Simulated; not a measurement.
Crystal: ZrB.

```
Zr B
1.0
     0.00000    2.32500    2.32500
     2.32500    0.00000    2.32500
     2.32500    2.32500    0.00000
Zr B
1 1
Direct
  0.00000 0.00000 0.00000
  0.50000 0.50000 0.50000
```

Base run:

| Item | Value |
| --- | --- |
| Program | unnamed code |
| Functional | PBEsol |
| Potentials or basis | built-in PAW |
| Cutoff | 420 eV |
| Density cutoff | 1680 eV |
| k mesh | 10 × 10 × 10 |
| Occupations | fermi-dirac, width 0.05 eV |
| Spin | no spin polarisation |
| Hubbard terms | Zr d U = 1 eV |

Its results: band gap on the k mesh none (metal or under the smearing width); pressure 30.7 GPa.

Question: The run is repeated on the same cell with these changes: hubbard terms from Zr d U = 1 eV to Zr d U = 8 eV. What comes out?

Answer: Band gap on the k mesh none (metal or under the smearing width); pressure 46.4 GPa.

Caveats: the pressure on the cell as given is tens of GPa; U without spin polarisation on a metal has little footing; the PAW data sets come from PBE, with cores solved anew for the run's functional, which leaves a small shift of forces and pressure; the U is typed as a test and isn't derived for this compound.

Not every run made on this cell is shown here.

Run times: two timed runs behind this (PBEsol+U band structure; inputs of 2 atoms) needed 1.9 s of wall time each, on 2 threads of AMD EPYC 7R43 (Zen 3). Launch command: `dft run input.yaml --threads 2 --pin off --max-ram 5632MiB --backend cpu --events-out ev --progress --plain --runs-dir out`. The hosts were shared, so the times are rough. The program was a development build.
